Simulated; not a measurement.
# The first electron to leave Sg³³⁺

Sg³³⁺ stands in [Xe] 4f14 5d(3/2: 4, 5/2: 1). From which sub-shell is an electron easiest to take? Each removal is a run of its own. The parent's configuration is the lowest that an earlier search found at this level.

Program: a radial shooting solver on a logarithmic mesh, Libxc functionals. Level of theory: Dirac Kohn-Sham, PBE, spin-unpolarised, spherical densities, finite nucleus. These are calculated values, not measurements, unless marked.

3 further runs of the same task are left out: 3 set aside as unsound or not needed.

### 1 The system

```
element            : seaborgium (Z = 106)
charge             : +33
electrons          : 73
configuration      : [Xe] 4f14 5d(3/2: 4, 5/2: 1)
nuclear rms radius : 5.9666 fm
```

In the logs a row gives level, spin channel, occupation and eigenvalue; Etot, Ekin, Encl (electron-nucleus), Eh (Hartree) and Exc are energies, all in hartree; err is the last residual, it the number of iterations.

A shell typed twice in an input gives the lower j, then the higher j.

### 2 The parent, Sg³³⁺

From an earlier run at this level the parent has E = -40265.236931 hartree and these outer levels (eV):

```tsv
level	occupation	energy (eV)
4d5/2	6	-2177.7
4f5/2	6	-1743.3
4f7/2	8	-1716.2
5s1/2	2	-1493.9
5p1/2	2	-1399.0
5p3/2	4	-1229.6
5d3/2	4	-1084.7
5d5/2	1	-1056.0
```

### 3 Remove 5d5/2: [Xe] 4f14 5d(3/2: 4, 5/2: 0)

Input:

```text
Z 106
configuration [Xe] 4f14 5d4 5d0
relativity Dirac
functional pbe,pbe
spin unpolarised
j_filling energy
nucleus finite rms 5.9666 fm
c 137.035999084
```

The log of the run:

```text
1s1/2   1   2.0000       -6107.18080319
2s1/2   1   2.0000       -1239.95700925
2p1/2   1   2.0000       -1205.75169442
2p3/2   1   4.0000        -912.82550562
3s1/2   1   2.0000        -355.27615730
3p1/2   1   2.0000        -338.96114890
3p3/2   1   4.0000        -268.87416975
3d3/2   1   4.0000        -243.37181736
3d5/2   1   6.0000        -230.58218169
4s1/2   1   2.0000        -124.97300503
4p1/2   1   2.0000        -117.17308850
4p3/2   1   4.0000         -97.35465250
4d3/2   1   4.0000         -85.16079591
4d5/2   1   6.0000         -81.74590272
4f5/2   1   6.0000         -65.79649417
4f7/2   1   8.0000         -64.79738302
5s1/2   1   2.0000         -56.44373197
5p1/2   1   2.0000         -52.94765863
5p3/2   1   4.0000         -46.65207013
5d3/2   1   4.0000         -41.30772356
5d5/2   1   0.0000         -40.23493792
Etot -40225.7160065714
Ekin 54438.483645964734
Encl -105719.1912110833
Eh 11638.705535777626
Exc -583.7139772304678
err 1.9086633691157623e-08
it 14
```

E − E(parent) = 1075.4 eV.

### 4 Remove 5d3/2: [Xe] 4f14 5d(3/2: 3, 5/2: 1)

Settings, as their differences from step 3:

```diff
@@ -1,3 +1,3 @@
 Z 106
-configuration [Xe] 4f14 5d4 5d0
+configuration [Xe] 4f14 5d3 5d1
 relativity Dirac
```

The log of the run:

```text
1s1/2   1   2.0000       -6107.24775958
2s1/2   1   2.0000       -1240.01266576
2p1/2   1   2.0000       -1205.81132936
2p3/2   1   4.0000        -912.88056000
3s1/2   1   2.0000        -355.31862711
3p1/2   1   2.0000        -339.00435486
3p3/2   1   4.0000        -268.91593771
3d3/2   1   4.0000        -243.41410073
3d5/2   1   6.0000        -230.62382489
4s1/2   1   2.0000        -125.00925697
4p1/2   1   2.0000        -117.20953322
4p3/2   1   4.0000         -97.38972707
4d3/2   1   4.0000         -85.19596253
4d5/2   1   6.0000         -81.78058254
4f5/2   1   6.0000         -65.83135679
4f7/2   1   8.0000         -64.83205335
5s1/2   1   2.0000         -56.46768981
5p1/2   1   2.0000         -52.97131374
5p3/2   1   4.0000         -46.67233589
5d3/2   1   3.0000         -41.32721293
5d5/2   1   1.0000         -40.25363898
Etot -40224.642826666925
Ekin 54435.1748880884
Encl -105712.13971502421
Eh 11635.961155514859
Exc -583.6391552459675
err 1.9170609272665244e-08
it 14
```

E − E(parent) = 1104.6 eV.

### 5 Remove 5p3/2: [Kr] 4d10 4f14 5s2 5p(1/2: 2, 3/2: 3) 5d(3/2: 4, 5/2: 1)

Settings, as their differences from step 4:

```diff
@@ -1,3 +1,3 @@
 Z 106
-configuration [Xe] 4f14 5d3 5d1
+configuration [Kr] 4d10 4f14 5s2 5p2 5p3 5d4 5d1
 relativity Dirac
```

The log of the run:

```text
1s1/2   1   2.0000       -6107.35735848
2s1/2   1   2.0000       -1240.04061495
2p1/2   1   2.0000       -1205.85477862
2p3/2   1   4.0000        -912.90624463
3s1/2   1   2.0000        -355.34594538
3p1/2   1   2.0000        -339.03239931
3p3/2   1   4.0000        -268.94469174
3d3/2   1   4.0000        -243.43593301
3d5/2   1   6.0000        -230.64645042
4s1/2   1   2.0000        -125.04302939
4p1/2   1   2.0000        -117.24358881
4p3/2   1   4.0000         -97.42373219
4d3/2   1   4.0000         -85.22860488
4d5/2   1   6.0000         -81.81320434
4f5/2   1   6.0000         -65.86445681
4f7/2   1   8.0000         -64.86523937
5s1/2   1   2.0000         -56.49244596
5p1/2   1   2.0000         -52.99583256
5p3/2   1   3.0000         -46.69308958
5d3/2   1   4.0000         -41.34690774
5d5/2   1   1.0000         -40.27256070
Etot -40219.29717388332
Ekin 54429.18064327363
Encl -105698.6573429304
Eh 11633.691760790223
Exc -583.5122350167701
err 1.9087206995425397e-08
it 14
```

E − E(parent) = 1250.1 eV.

### 6 Remove 5p1/2: [Kr] 4d10 4f14 5s2 5p(1/2: 1, 3/2: 4) 5d(3/2: 4, 5/2: 1)

Input:

```text
Z 106
configuration [Kr] 4d10 4f14 5s2 5p1 5p4 5d4 5d1
relativity Dirac
functional pbe,pbe
spin unpolarised
j_filling energy
nucleus finite rms 5.9666 fm
c 137.035999084
```

The log of the run:

```text
1s1/2   1   2.0000       -6107.66714835
2s1/2   1   2.0000       -1240.26033033
2p1/2   1   2.0000       -1206.08334676
2p3/2   1   4.0000        -913.11817090
3s1/2   1   2.0000        -355.53537116
3p1/2   1   2.0000        -339.22427165
3p3/2   1   4.0000        -269.12974720
3d3/2   1   4.0000        -243.62302693
3d5/2   1   6.0000        -230.83203045
4s1/2   1   2.0000        -125.20750040
4p1/2   1   2.0000        -117.40854698
4p3/2   1   4.0000         -97.58059781
4d3/2   1   4.0000         -85.38578329
4d5/2   1   6.0000         -81.96793701
4f5/2   1   6.0000         -66.02191930
4f7/2   1   8.0000         -65.02166417
5s1/2   1   2.0000         -56.58852604
5p1/2   1   1.0000         -53.09037667
5p3/2   1   4.0000         -46.77225401
5d3/2   1   4.0000         -41.42233134
5d5/2   1   1.0000         -40.34461621
Etot -40212.986733481644
Ekin 54402.44108466497
Encl -105654.06066251677
Eh 11621.82109923119
Exc -583.1882548610383
err 2.0321480739570944e-08
it 14
```

E − E(parent) = 1421.8 eV.

### 7 What came out

```tsv
case	final configuration	Δ-SCF (eV)	−ε of the level emptied (eV)
remove 5d5/2	[Xe] 4f14 5d(3/2: 4, 5/2: 0)	1075.4	1056.0
remove 5d3/2	[Xe] 4f14 5d(3/2: 3, 5/2: 1)	1104.6	1084.7
remove 5p3/2	[Kr] 4d10 4f14 5s2 5p(1/2: 2, 3/2: 3) 5d(3/2: 4, 5/2: 1)	1250.1	1229.6
remove 5p1/2	[Kr] 4d10 4f14 5s2 5p(1/2: 1, 3/2: 4) 5d(3/2: 4, 5/2: 1)	1421.8	1399.0
```

What this shows: The 5d5/2 electron leaves first, at 1075.4 eV; the next cheapest, 5d3/2, costs 1104.6 eV. 5d5/2 is also the highest occupied level of the parent. NIST lists 1073 eV (theoretical), between the same two configurations. Spin polarisation and multiplet splitting are left out, so open shells lie too high by an amount that depends on their filling.

Run times: 5 timed runs behind this took 0.3 to 0.31 s of wall time each (median 0.31 s), on one thread (processor not recorded).
